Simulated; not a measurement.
# KBr (Fm-3m): all-electron equation of state in Python

Where is the equilibrium volume of KBr (Fm-3m) with all electrons, and how stiff is it? A script is to give an all-electron equation of state; the system is KBr (Fm-3m).

All numbers are computed with an electronic-structure code, driven from Python. Level of theory: DFT PBE, all-electron LAPW.

### 1 The structure

It takes space group Fm-3m (No. 225, cubic). The conventional cell has a = 6.600 Å, b = 6.600 Å, c = 6.600 Å, α = 90.00°, β = 90.00°, γ = 90.00°. K (site symmetry m-3m) is surrounded by 6 Br at 3.30 Å. Around Br (site symmetry m-3m) lie 6 K at 3.30 Å.

The script holds or builds the structure itself.

### 2 The code

eos_lapw.py reads:

```python
"""All-electron equation of state of KBr."""

import logging
import sys

import dft as az
from ase.eos import EquationOfState
from ase.units import GPa
import numpy as np

logging.basicConfig(stream=sys.stdout, format="[%(levelname)s] %(message)s")
logger = logging.getLogger("dft_job")
logger.setLevel(logging.INFO)

vectors0 = np.array([
    [0.0, 3.3, 3.3],
    [3.3, 0.0, 3.3],
    [3.3, 3.3, 0.0],
])
sites = [
    ("K", (0.0, 0.0, 0.0)),
    ("Br", (0.5, 0.5, 0.5)),
]


def crystal_on(cell):
    crystal = az.Crystal(lattice=az.Lattice.of(cell))
    for symbol, position in sites:
        crystal = crystal.atom(symbol, position)
    return crystal

volumes, energies = [], []
for scale in np.linspace(0.92, 1.08, 5):
    cell = vectors0 * scale ** (1 / 3)
    base = (
        crystal_on(cell).calculation()
        .occupations("Fixed")
        .mixing("anderson", preconditioner="kerker")
        .scf(tolerance=1e-08, max_iterations=150)
        .functional("PBE")
        .kpoints(5, 5, 5)  # sampling of the Brillouin zone
        .pseudopotentials("all_electron", lapw=True)
    )
    r = base.run(threads=1, backend="cpu").report
    volumes.append(abs(np.linalg.det(cell)) / len(sites))
    energies.append(r["free_energy_ev"] / len(sites))
    logger.info(f"{scale:.3f} {volumes[-1]:9.4f} A^3/atom {energies[-1]:16.5f} eV/atom  (estimated basis error {1000 * r['lapw_basis_errors']['total_ev_per_atom']:.2f} meV/atom)")
v0, e0, bulk = EquationOfState(volumes, energies, eos="birchmurnaghan").fit()
logger.info(f"V0 = {v0:.4f} A^3/atom, B0 = {bulk / GPa:.1f} GPa")
```

### 3 The input behind the calls

The engine receives this input (first run):

```yaml
crystal:
  lattice:
    - [0.0, 3.2095431265222247, 3.2095431265222247]
    - [3.2095431265222247, 0.0, 3.2095431265222247]
    - [3.2095431265222247, 3.2095431265222247, 0.0]
  atoms:
    - { symbol: K, position: [0.0, 0.0, 0.0] }
    - { symbol: Br, position: [0.5, 0.5, 0.5] }
kpoints:
  mp_grid:
    grid: [5, 5, 5]
hamiltonian:
  xc: pbe
  pseudopotentials:
    kind: all_electron
    lapw: {}
scf:
  max_iter: 150
  convergence:
    dr2_threshold: 1.0e-08
  mixing:
    algorithm: anderson
    preconditioner: kerker
  occupations:
    method: fixed
```

### 4 The run

Started as:

```console
python eos_lapw.py
```

Standard output:

```text
[INFO] 0.920   33.0620 A^3/atom     -43656.62422 eV/atom  (estimated basis error 0.12 meV/atom)
[INFO] 0.960   34.4995 A^3/atom     -43656.64147 eV/atom  (estimated basis error 0.12 meV/atom)
[INFO] 1.000   35.9370 A^3/atom     -43656.65115 eV/atom  (estimated basis error 0.13 meV/atom)
[INFO] 1.040   37.3745 A^3/atom     -43656.65476 eV/atom  (estimated basis error 0.13 meV/atom)
[INFO] 1.080   38.8120 A^3/atom     -43656.65353 eV/atom  (estimated basis error 0.13 meV/atom)
[INFO] V0 = 37.6819 A^3/atom, B0 = 13.5 GPa
```

Wall time 17 s (1 thread of Intel Xeon Platinum 8375C at 2.90GHz (Ice Lake), shared host); peak memory 0.36 GiB.

### 5 What changed from run to run

The engine's inputs for some of the other runs:

Run 2, against run 1:

```diff
@@ -3,3 +3,3 @@
-    - [0.0, 3.2095431265222247, 3.2095431265222247]
-    - [3.2095431265222247, 0.0, 3.2095431265222247]
-    - [3.2095431265222247, 3.2095431265222247, 0.0]
+    - [0.0, 3.2553999381162204, 3.2553999381162204]
+    - [3.2553999381162204, 0.0, 3.2553999381162204]
+    - [3.2553999381162204, 3.2553999381162204, 0.0]
```

Run 4, against run 1:

```diff
@@ -3,3 +3,3 @@
-    - [0.0, 3.2095431265222247, 3.2095431265222247]
-    - [3.2095431265222247, 0.0, 3.2095431265222247]
-    - [3.2095431265222247, 3.2095431265222247, 0.0]
+    - [0.0, 3.3434260326065846, 3.3434260326065846]
+    - [3.3434260326065846, 0.0, 3.3434260326065846]
+    - [3.3434260326065846, 3.3434260326065846, 0.0]
```

Run 5, against run 1:

```diff
@@ -3,3 +3,3 @@
-    - [0.0, 3.2095431265222247, 3.2095431265222247]
-    - [3.2095431265222247, 0.0, 3.2095431265222247]
-    - [3.2095431265222247, 3.2095431265222247, 0.0]
+    - [0.0, 3.3857523744198597, 3.3857523744198597]
+    - [3.3857523744198597, 0.0, 3.3857523744198597]
+    - [3.3857523744198597, 3.3857523744198597, 0.0]
```

### 6 The runs side by side

From the records of these 5 runs:

```csv
run,volume (Å³/atom),energy from run 4 (meV/atom),gap on the mesh (eV),SCF cycles,CPU time (s)
1,33.062,30.54,4.67,11,3.4
2,34.500,13.30,4.55,11,3.2
3,35.937,3.62,4.44,11,2.9
4,37.374,0.00,4.33,11,2.9
5,38.812,1.24,4.24,12,3.3
```

### 7 Outcome

| quantity | value |
| --- | --- |
| runs compared | 5 |
| range of energy | 30.54 meV/atom |
| lowest point, volume (Å³/atom) | 37.374 |
| equilibrium volume (fit) | 37.68 Å³/atom |
| bulk modulus (fit) | 13 GPa |

What this shows: A third-order Birch-Murnaghan fit through the 5 points has its minimum at 37.68 Å³ an atom, 4.9 % above the typed cell, with a bulk modulus of 13 GPa and dB/dP = 4.8. From that minimum the energy rises by 30.7 meV an atom on the compressed side and 1.3 meV on the expanded side. The window is off centre, so dB/dP is rough.
